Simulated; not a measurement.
**GaMg+ (triplet): PBE, BLYP, r2SCAN, B97M-V, PBE0, B3LYP over vertical spin and charge gaps, def2-QZVPP**

Aim: run GaMg+ (triplet) with these functionals over vertical spin and charge gaps, and hold them against the top wave-function level at the same points.

Method: def2-QZVPP, all electrons in the functionals; program: unnamed code, Gaussian basis.

Plan: PBE, BLYP, r2SCAN, B97M-V, PBE0, B3LYP, at charge 1, triplet; charge 0, doublet; charge 0, quartet; charge 1, singlet; charge 1, quintet.

10 further runs of the same task are left out: 10 set aside as unsound or not needed.

## Step 1: The geometry

The geometry is a PBE0/def2-TZVP stationary point (not a proven minimum). No spin-orbit coupling is included. The filled d shell of Ga may be among the frozen orbitals whatever the setting's name suggests; the logs give the count.

2 atoms, charge 1, spin multiplicity 3.

Atoms are counted from 1 here; the program's logs count them from 0.

No contacts short enough for the rule that draws bonds.

Coordinates:

| atom | x (Å) | y (Å) | z (Å) |
| --- | --- | --- | --- |
| Ga1 | 0.0000 | 0.0000 | 0.0000 |
| Mg2 | 0.0000 | 0.0000 | 3.4135 |

No dispersion term is added; B97M-V holds VV10 nonlocal correlation. B3LYP takes the VWN-RPA correlation.

The geometry shown and the zero of energy belong to the point charge 1, triplet. The yardstick, RCCSD(T), and other wave-function levels (R restricted, U unrestricted, valence and pair active spaces) come from earlier runs.

## Step 2: PBE, charge 1, triplet

Contents of in.yaml:

```yaml
crystal:
  periodic: [false, false, false]
  atoms:
    - {symbol: Ga, position_ang: [0.000000, 0.000000, 0.000000]}
    - {symbol: Mg, position_ang: [0.000000, 0.000000, 3.413500]}
basis:
  gaussian: {orbitals: "def2-QZVPP.json"}
total_charge: 1
magnetization: {spin_polarized: true, initial_magnetization: 2}
hamiltonian: {xc: {name: PBE}}
output: {orbitals: {seedname: orbitals}}
```

On the command line:

```console
$ dft run in.yaml --threads 1 --pin off --events-out ev --progress --plain --max-ram 2393MiB
```

The program printed, shortened:

```text
Functional definition: PBE
  name "PBE"
  cite "Perdew, Burke & Ernzerhof, Phys. Rev. Lett. 77, 3865 (1996) doi:10.1103/PhysRevLett.77.3865"
  parent pbe
[...]
881 factors; their error is unknown
[...]
mean field -57804.35097179 eV, -2124.2707170168 hartree, gradient 5.6e-6 eV, S^2 2.002577; 4 other end points of the search recorded, 0 dependent functions left out
reference -57804.35102257 eV, -2124.2707188830 hartree; 22, 20 occupied and 130, 132 virtual orbitals, 881 factors
Total energy: -57804.35102257 eV, -2124.2707188830 hartree
```

Wall time 12 s (1 thread of Arm Neoverse V2, shared host); peak memory 0.28 GiB.

From the report: ⟨S²⟩ of the determinant 2.003 (pure triplet: 2.00).

## Step 3: PBE, charge 0, doublet

Edit in.yaml of step 2 so:

```diff
@@ -7,4 +7,3 @@
   gaussian: {orbitals: "def2-QZVPP.json"}
-total_charge: 1
-magnetization: {spin_polarized: true, initial_magnetization: 2}
+magnetization: {spin_polarized: true, initial_magnetization: 1}
 hamiltonian: {xc: {name: PBE}}
```

Launched as before.

The program printed, shortened:

```text
Functional definition: PBE
  name "PBE"
  cite "Perdew, Burke & Ernzerhof, Phys. Rev. Lett. 77, 3865 (1996) doi:10.1103/PhysRevLett.77.3865"
  parent pbe
[...]
881 factors; their error is unknown
[...]
mean field -57811.33433280 eV, -2124.5273508004 hartree, gradient 5.6e-6 eV, S^2 0.756958; 8 other end points of the search recorded, 0 dependent functions left out
reference -57811.33437165 eV, -2124.5273522283 hartree; 22, 21 occupied and 130, 131 virtual orbitals, 881 factors
Total energy: -57811.33437165 eV, -2124.5273522283 hartree
```

It took 18 s on 1 thread of Arm Neoverse V2, shared host; peak memory 0.33 GiB.

From the report: ⟨S²⟩ of the determinant 0.757 (pure doublet: 0.75).

From charge 1, triplet: -6.983 eV.

## Step 4: PBE, charge 0, quartet

Edit in.yaml of step 3 so:

```diff
@@ -7,3 +7,3 @@
   gaussian: {orbitals: "def2-QZVPP.json"}
-magnetization: {spin_polarized: true, initial_magnetization: 1}
+magnetization: {spin_polarized: true, initial_magnetization: 3}
 hamiltonian: {xc: {name: PBE}}
```

The command is unchanged.

The program printed, shortened:

```text
Functional definition: PBE
  name "PBE"
  cite "Perdew, Burke & Ernzerhof, Phys. Rev. Lett. 77, 3865 (1996) doi:10.1103/PhysRevLett.77.3865"
  parent pbe
[...]
881 factors; their error is unknown
[...]
mean field -57809.63355555 eV, -2124.4648483895 hartree, gradient 3.8e-6 eV, S^2 3.752090; 8 other end points of the search recorded, 0 dependent functions left out
reference -57809.63359784 eV, -2124.4648499434 hartree; 23, 20 occupied and 129, 132 virtual orbitals, 881 factors
Total energy: -57809.63359784 eV, -2124.4648499434 hartree
```

Run time: 18 s. Hardware: 1 thread of Arm Neoverse V2, shared host; peak memory 0.31 GiB.

From the report: ⟨S²⟩ of the determinant 3.752 (pure quartet: 3.75).

From charge 1, triplet: -5.283 eV.

## Step 5: PBE, charge 1, singlet

Edit in.yaml of step 4 so:

```diff
@@ -7,3 +7,4 @@
   gaussian: {orbitals: "def2-QZVPP.json"}
-magnetization: {spin_polarized: true, initial_magnetization: 3}
+total_charge: 1
+magnetization: {spin_polarized: true, initial_magnetization: 0}
 hamiltonian: {xc: {name: PBE}}
```

Launched as before.

The program printed, shortened:

```text
Functional definition: PBE
  name "PBE"
  cite "Perdew, Burke & Ernzerhof, Phys. Rev. Lett. 77, 3865 (1996) doi:10.1103/PhysRevLett.77.3865"
  parent pbe
[...]
881 factors; their error is unknown
[...]
mean field -57806.00542797 eV, -2124.3315171600 hartree, gradient 4.6e-5 eV, S^2 0.000000; 4 other end points of the search recorded, 0 dependent functions left out
reference -57806.00546994 eV, -2124.3315187023 hartree; 21, 21 occupied and 131, 131 virtual orbitals, 881 factors
Total energy: -57806.00546994 eV, -2124.3315187023 hartree
```

Wall time 11 s (1 thread of Arm Neoverse V2, shared host); peak memory 0.28 GiB.

From the report: ⟨S²⟩ of the determinant 0.000 (pure singlet: 0.00).

From charge 1, triplet: -1.654 eV.

## Step 6: PBE, charge 1, quintet

Edit in.yaml of step 5 so:

```diff
@@ -8,3 +8,3 @@
 total_charge: 1
-magnetization: {spin_polarized: true, initial_magnetization: 0}
+magnetization: {spin_polarized: true, initial_magnetization: 4}
 hamiltonian: {xc: {name: PBE}}
```

The command is unchanged.

The program printed, shortened:

```text
Functional definition: PBE
  name "PBE"
  cite "Perdew, Burke & Ernzerhof, Phys. Rev. Lett. 77, 3865 (1996) doi:10.1103/PhysRevLett.77.3865"
  parent pbe
[...]
881 factors; their error is unknown
[...]
mean field -57799.19060748 eV, -2124.0810771265 hartree, gradient 2.5e-6 eV, S^2 6.001396; 7 other end points of the search recorded, 0 dependent functions left out
reference -57799.19065900 eV, -2124.0810790195 hartree; 23, 19 occupied and 129, 133 virtual orbitals, 881 factors
Total energy: -57799.19065900 eV, -2124.0810790195 hartree
```

Wall time 19 s (1 thread of Arm Neoverse V2, shared host); peak memory 0.31 GiB.

From the report: ⟨S²⟩ of the determinant 6.001 (pure quintet: 6.00).

From charge 1, triplet: +5.160 eV.

## Step 7: BLYP, charge 1, triplet

Edit in.yaml of step 6 so:

```diff
@@ -8,4 +8,3 @@
 total_charge: 1
-magnetization: {spin_polarized: true, initial_magnetization: 4}
-hamiltonian: {xc: {name: PBE}}
-output: {orbitals: {seedname: orbitals}}
+magnetization: {spin_polarized: true, initial_magnetization: 2}
+hamiltonian: {xc: {name: BLYP}}
```

The command is unchanged.

The program printed, shortened:

```text
Functional definition: BLYP
  name "BLYP"
  cite "Becke, Phys. Rev. A 38, 3098 (1988) doi:10.1103/PhysRevA.38.3098"
  cite "Lee, Yang & Parr, Phys. Rev. B 37, 785 (1988) doi:10.1103/PhysRevB.37.785"
[...]
881 factors; their error is unknown
[...]
mean field -57818.06334466 eV, -2124.7746374253 hartree, gradient 9.2e-6 eV, S^2 2.001813; 5 other end points of the search recorded, 0 dependent functions left out
reference -57818.06364255 eV, -2124.7746483726 hartree; 22, 20 occupied and 130, 132 virtual orbitals, 881 factors
Total energy: -57818.06364255 eV, -2124.7746483726 hartree
```

Wall time 14 s (1 thread of Arm Neoverse V2, shared host); peak memory 0.31 GiB.

From the report: ⟨S²⟩ of the determinant 2.002 (pure triplet: 2.00).

## Step 8: BLYP, charge 0, doublet

Edit in.yaml of step 7 so:

```diff
@@ -7,4 +7,3 @@
   gaussian: {orbitals: "def2-QZVPP.json"}
-total_charge: 1
-magnetization: {spin_polarized: true, initial_magnetization: 2}
+magnetization: {spin_polarized: true, initial_magnetization: 1}
 hamiltonian: {xc: {name: BLYP}}
```

The command is unchanged.

The program printed, shortened:

```text
Functional definition: BLYP
  name "BLYP"
  cite "Becke, Phys. Rev. A 38, 3098 (1988) doi:10.1103/PhysRevA.38.3098"
  cite "Lee, Yang & Parr, Phys. Rev. B 37, 785 (1988) doi:10.1103/PhysRevB.37.785"
[...]
881 factors; their error is unknown
[...]
mean field -57825.05006511 eV, -2125.0313946662 hartree, gradient 7.6e-6 eV, S^2 0.752576; 10 other end points of the search recorded, 0 dependent functions left out
reference -57825.05031774 eV, -2125.0314039501 hartree; 22, 21 occupied and 130, 131 virtual orbitals, 881 factors
Total energy: -57825.05031774 eV, -2125.0314039501 hartree
```

It took 32 s on 1 thread of Arm Neoverse V2, shared host; peak memory 0.32 GiB.

From the report: ⟨S²⟩ of the determinant 0.753 (pure doublet: 0.75).

From charge 1, triplet: -6.987 eV.

## Step 9: BLYP, charge 0, quartet

Edit in.yaml of step 8 so:

```diff
@@ -7,3 +7,3 @@
   gaussian: {orbitals: "def2-QZVPP.json"}
-magnetization: {spin_polarized: true, initial_magnetization: 1}
+magnetization: {spin_polarized: true, initial_magnetization: 3}
 hamiltonian: {xc: {name: BLYP}}
```

Launched as before.

The program printed, shortened:

```text
Functional definition: BLYP
  name "BLYP"
  cite "Becke, Phys. Rev. A 38, 3098 (1988) doi:10.1103/PhysRevA.38.3098"
  cite "Lee, Yang & Parr, Phys. Rev. B 37, 785 (1988) doi:10.1103/PhysRevB.37.785"
[...]
881 factors; their error is unknown
[...]
mean field -57823.10272469 eV, -2124.9598312257 hartree, gradient 1.4e-5 eV, S^2 3.751467; 7 other end points of the search recorded, 0 dependent functions left out
reference -57823.10297835 eV, -2124.9598405475 hartree; 23, 20 occupied and 129, 132 virtual orbitals, 881 factors
Total energy: -57823.10297835 eV, -2124.9598405475 hartree
```

Wall time 22 s (1 thread of Arm Neoverse V2, shared host); peak memory 0.31 GiB.

From the report: ⟨S²⟩ of the determinant 3.751 (pure quartet: 3.75).

From charge 1, triplet: -5.039 eV.

## Step 10: BLYP, charge 1, singlet

Edit in.yaml of step 9 so:

```diff
@@ -7,3 +7,4 @@
   gaussian: {orbitals: "def2-QZVPP.json"}
-magnetization: {spin_polarized: true, initial_magnetization: 3}
+total_charge: 1
+magnetization: {spin_polarized: true, initial_magnetization: 0}
 hamiltonian: {xc: {name: BLYP}}
```

Same command.

The program printed, shortened:

```text
Functional definition: BLYP
  name "BLYP"
  cite "Becke, Phys. Rev. A 38, 3098 (1988) doi:10.1103/PhysRevA.38.3098"
  cite "Lee, Yang & Parr, Phys. Rev. B 37, 785 (1988) doi:10.1103/PhysRevB.37.785"
[...]
881 factors; their error is unknown
[...]
mean field -57819.87630012 eV, -2124.8412623097 hartree, gradient 3.5e-5 eV, S^2 0.000000; 4 other end points of the search recorded, 0 dependent functions left out
reference -57819.87658345 eV, -2124.8412727217 hartree; 21, 21 occupied and 131, 131 virtual orbitals, 881 factors
Total energy: -57819.87658345 eV, -2124.8412727217 hartree
```

Wall time 16 s (1 thread of Arm Neoverse V2, shared host); peak memory 0.29 GiB.

From the report: ⟨S²⟩ of the determinant 0.000 (pure singlet: 0.00).

From charge 1, triplet: -1.813 eV.

## Step 11: BLYP, charge 1, quintet

Edit in.yaml of step 10 so:

```diff
@@ -8,3 +8,3 @@
 total_charge: 1
-magnetization: {spin_polarized: true, initial_magnetization: 0}
+magnetization: {spin_polarized: true, initial_magnetization: 4}
 hamiltonian: {xc: {name: BLYP}}
```

Same command.

The program printed, shortened:

```text
Functional definition: BLYP
  name "BLYP"
  cite "Becke, Phys. Rev. A 38, 3098 (1988) doi:10.1103/PhysRevA.38.3098"
  cite "Lee, Yang & Parr, Phys. Rev. B 37, 785 (1988) doi:10.1103/PhysRevB.37.785"
[...]
881 factors; their error is unknown
[...]
mean field -57812.53515820 eV, -2124.5714803200 hartree, gradient 4.2e-6 eV, S^2 6.000853; 10 other end points of the search recorded, 0 dependent functions left out
reference -57812.53547994 eV, -2124.5714921440 hartree; 23, 19 occupied and 129, 133 virtual orbitals, 881 factors
Total energy: -57812.53547994 eV, -2124.5714921440 hartree
```

It took 27 s on 1 thread of Arm Neoverse V2, shared host; peak memory 0.32 GiB.

From the report: ⟨S²⟩ of the determinant 6.001 (pure quintet: 6.00).

From charge 1, triplet: +5.528 eV.

## Step 12: r2SCAN, charge 1, triplet

Edit in.yaml of step 11 so:

```diff
@@ -8,3 +8,3 @@
 total_charge: 1
-magnetization: {spin_polarized: true, initial_magnetization: 4}
-hamiltonian: {xc: {name: BLYP}}
+magnetization: {spin_polarized: true, initial_magnetization: 2}
+hamiltonian: {xc: {name: r2SCAN}}
```

Same command.

The program printed, shortened:

```text
Functional definition: r2SCAN
  name "r2SCAN"
  cite "Furness, Kaplan, Ning, Perdew & Sun, J. Phys. Chem. Lett. 11, 8208 (2020) doi:10.1021/acs.jpclett.0c02405"
  cite "Furness, Kaplan, Ning, Perdew & Sun, J. Phys. Chem. Lett. 11, 9248 (2020) doi:10.1021/acs.jpclett.0c03077"
  parent r2scan
[...]
881 factors; their error is unknown
[...]
mean field -57814.42732035 eV, -2124.6410159966 hartree, gradient 1.2e-5 eV, S^2 2.008313; 5 other end points of the search recorded, 0 dependent functions left out
reference -57814.42734149 eV, -2124.6410167732 hartree; 22, 20 occupied and 130, 132 virtual orbitals, 881 factors
Total energy: -57814.42734149 eV, -2124.6410167732 hartree
```

Wall time 28 s (1 thread of Arm Neoverse V2, shared host); peak memory 0.31 GiB.

From the report: ⟨S²⟩ of the determinant 2.008 (pure triplet: 2.00).

## Step 13: r2SCAN, charge 0, doublet

Edit in.yaml of step 12 so:

```diff
@@ -7,4 +7,3 @@
   gaussian: {orbitals: "def2-QZVPP.json"}
-total_charge: 1
-magnetization: {spin_polarized: true, initial_magnetization: 2}
+magnetization: {spin_polarized: true, initial_magnetization: 1}
 hamiltonian: {xc: {name: r2SCAN}}
```

Launched as before.

The program printed, shortened:

```text
Functional definition: r2SCAN
  name "r2SCAN"
  cite "Furness, Kaplan, Ning, Perdew & Sun, J. Phys. Chem. Lett. 11, 8208 (2020) doi:10.1021/acs.jpclett.0c02405"
  cite "Furness, Kaplan, Ning, Perdew & Sun, J. Phys. Chem. Lett. 11, 9248 (2020) doi:10.1021/acs.jpclett.0c03077"
  parent r2scan
[...]
881 factors; their error is unknown
[...]
mean field -57821.17066749 eV, -2124.8888294329 hartree, gradient 4.6e-6 eV, S^2 0.763524; 9 other end points of the search recorded, 0 dependent functions left out
reference -57821.17069411 eV, -2124.8888304114 hartree; 22, 21 occupied and 130, 131 virtual orbitals, 881 factors
Total energy: -57821.17069411 eV, -2124.8888304114 hartree
```

It took 56 s on 1 thread of Arm Neoverse V2, shared host; peak memory 0.34 GiB.

From the report: ⟨S²⟩ of the determinant 0.764 (pure doublet: 0.75).

From charge 1, triplet: -6.743 eV.

## Step 14: r2SCAN, charge 0, quartet

Edit in.yaml of step 13 so:

```diff
@@ -7,3 +7,3 @@
   gaussian: {orbitals: "def2-QZVPP.json"}
-magnetization: {spin_polarized: true, initial_magnetization: 1}
+magnetization: {spin_polarized: true, initial_magnetization: 3}
 hamiltonian: {xc: {name: r2SCAN}}
```

Same command.

The program printed, shortened:

```text
Functional definition: r2SCAN
  name "r2SCAN"
  cite "Furness, Kaplan, Ning, Perdew & Sun, J. Phys. Chem. Lett. 11, 8208 (2020) doi:10.1021/acs.jpclett.0c02405"
  cite "Furness, Kaplan, Ning, Perdew & Sun, J. Phys. Chem. Lett. 11, 9248 (2020) doi:10.1021/acs.jpclett.0c03077"
  parent r2scan
[...]
881 factors; their error is unknown
[...]
mean field -57819.77812810 eV, -2124.8376545544 hartree, gradient 9.8e-6 eV, S^2 3.757104; 9 other end points of the search recorded, 0 dependent functions left out
reference -57819.77815372 eV, -2124.8376554959 hartree; 23, 20 occupied and 129, 132 virtual orbitals, 881 factors
Total energy: -57819.77815372 eV, -2124.8376554959 hartree
```

It took 63 s on 1 thread of Arm Neoverse V2, shared host; peak memory 0.36 GiB.

From the report: ⟨S²⟩ of the determinant 3.757 (pure quartet: 3.75).

From charge 1, triplet: -5.351 eV.

## Step 15: r2SCAN, charge 1, singlet

Edit in.yaml of step 14 so:

```diff
@@ -7,3 +7,4 @@
   gaussian: {orbitals: "def2-QZVPP.json"}
-magnetization: {spin_polarized: true, initial_magnetization: 3}
+total_charge: 1
+magnetization: {spin_polarized: true, initial_magnetization: 0}
 hamiltonian: {xc: {name: r2SCAN}}
```

The command is unchanged.

The program printed, shortened:

```text
Functional definition: r2SCAN
  name "r2SCAN"
  cite "Furness, Kaplan, Ning, Perdew & Sun, J. Phys. Chem. Lett. 11, 8208 (2020) doi:10.1021/acs.jpclett.0c02405"
  cite "Furness, Kaplan, Ning, Perdew & Sun, J. Phys. Chem. Lett. 11, 9248 (2020) doi:10.1021/acs.jpclett.0c03077"
  parent r2scan
[...]
881 factors; their error is unknown
[...]
mean field -57815.70998529 eV, -2124.6881530635 hartree, gradient 1.1e-5 eV, S^2 0.000000; 3 other end points of the search recorded, 0 dependent functions left out
reference -57815.71000457 eV, -2124.6881537722 hartree; 21, 21 occupied and 131, 131 virtual orbitals, 881 factors
Total energy: -57815.71000457 eV, -2124.6881537722 hartree
```

Wall time 24 s (1 thread of Arm Neoverse V2, shared host); peak memory 0.31 GiB.

From the report: ⟨S²⟩ of the determinant 0.000 (pure singlet: 0.00).

From charge 1, triplet: -1.283 eV.

## Step 16: r2SCAN, charge 1, quintet

Edit in.yaml of step 15 so:

```diff
@@ -8,3 +8,3 @@
 total_charge: 1
-magnetization: {spin_polarized: true, initial_magnetization: 0}
+magnetization: {spin_polarized: true, initial_magnetization: 4}
 hamiltonian: {xc: {name: r2SCAN}}
```

Same command.

The program printed, shortened:

```text
Functional definition: r2SCAN
  name "r2SCAN"
  cite "Furness, Kaplan, Ning, Perdew & Sun, J. Phys. Chem. Lett. 11, 8208 (2020) doi:10.1021/acs.jpclett.0c02405"
  cite "Furness, Kaplan, Ning, Perdew & Sun, J. Phys. Chem. Lett. 11, 9248 (2020) doi:10.1021/acs.jpclett.0c03077"
  parent r2scan
[...]
881 factors; their error is unknown
[...]
mean field -57809.74129903 eV, -2124.4688078894 hartree, gradient 2.3e-6 eV, S^2 6.002655; 9 other end points of the search recorded, 0 dependent functions left out
reference -57809.74132061 eV, -2124.4688086825 hartree; 23, 19 occupied and 129, 133 virtual orbitals, 881 factors
Total energy: -57809.74132061 eV, -2124.4688086825 hartree
```

Wall time 57 s (1 thread of Arm Neoverse V2, shared host); peak memory 0.36 GiB.

From the report: ⟨S²⟩ of the determinant 6.003 (pure quintet: 6.00).

From charge 1, triplet: +4.686 eV.

## Step 17: B97M-V, charge 1, triplet

Edit in.yaml of step 16 so:

```diff
@@ -8,3 +8,3 @@
 total_charge: 1
-magnetization: {spin_polarized: true, initial_magnetization: 4}
-hamiltonian: {xc: {name: r2SCAN}}
+magnetization: {spin_polarized: true, initial_magnetization: 2}
+hamiltonian: {xc: {name: B97M-V}}
```

Launched as before.

The program printed, shortened:

```text
Functional definition: B97M-V
  name "B97M-V"
  cite "Mardirossian & Head-Gordon, J. Chem. Phys. 142, 074111 (2015) doi:10.1063/1.4907719"
  cite "Becke, J. Chem. Phys. 107, 8554 (1997) doi:10.1063/1.475007"
  cite "Vydrov & Van Voorhis, J. Chem. Phys. 133, 244103 (2010) doi:10.1063/1.3521275"
  # Of w^i u^j: cxij and so on, Table III.
[...]
  gx(w, u) = cx00 + cx01*u + cx02*u^2 + (cx10 + cx11*u)*w
[...]
  gos(w, u) = cos00 + cos01*u + cos03*u^3 + cos10*w + cos32*w^3*u^2
[...]
      + integral(e_c_pw_mod_opposite_spin*gos(b97_w_opposite, b97_u_opposite)) + vv10(b, c)
881 factors; their error is unknown
[...]
mean field -57804.06720357 eV, -2124.2602887274 hartree, gradient 5.8e-6 eV, S^2 2.002060; 5 other end points of the search recorded, 0 dependent functions left out
reference -57804.06727692 eV, -2124.2602914227 hartree; 22, 20 occupied and 130, 132 virtual orbitals, 881 factors
Total energy: -57804.06727692 eV, -2124.2602914227 hartree
```

Wall time 46 s (1 thread of Arm Neoverse V2, shared host); peak memory 0.42 GiB.

From the report: ⟨S²⟩ of the determinant 2.002 (pure triplet: 2.00).

## Step 18: B97M-V, charge 0, doublet

Edit in.yaml of step 17 so:

```diff
@@ -7,4 +7,3 @@
   gaussian: {orbitals: "def2-QZVPP.json"}
-total_charge: 1
-magnetization: {spin_polarized: true, initial_magnetization: 2}
+magnetization: {spin_polarized: true, initial_magnetization: 1}
 hamiltonian: {xc: {name: B97M-V}}
```

The command is unchanged.

The program printed, shortened:

```text
Functional definition: B97M-V
  name "B97M-V"
  cite "Mardirossian & Head-Gordon, J. Chem. Phys. 142, 074111 (2015) doi:10.1063/1.4907719"
  cite "Becke, J. Chem. Phys. 107, 8554 (1997) doi:10.1063/1.475007"
  cite "Vydrov & Van Voorhis, J. Chem. Phys. 133, 244103 (2010) doi:10.1063/1.3521275"
  # Of w^i u^j: cxij and so on, Table III.
[...]
  gx(w, u) = cx00 + cx01*u + cx02*u^2 + (cx10 + cx11*u)*w
[...]
  gos(w, u) = cos00 + cos01*u + cos03*u^3 + cos10*w + cos32*w^3*u^2
[...]
      + integral(e_c_pw_mod_opposite_spin*gos(b97_w_opposite, b97_u_opposite)) + vv10(b, c)
881 factors; their error is unknown
[...]
mean field -57810.97429231 eV, -2124.5141195566 hartree, gradient 7.8e-6 eV, S^2 0.755955; 14 other end points of the search recorded, 0 dependent functions left out
reference -57810.97434786 eV, -2124.5141215982 hartree; 22, 21 occupied and 130, 131 virtual orbitals, 881 factors
Total energy: -57810.97434786 eV, -2124.5141215982 hartree
```

Wall time 1.7 min (1 thread of Arm Neoverse V2, shared host); peak memory 0.44 GiB.

From the report: ⟨S²⟩ of the determinant 0.756 (pure doublet: 0.75).

From charge 1, triplet: -6.907 eV.

[end of part 1 of 2]
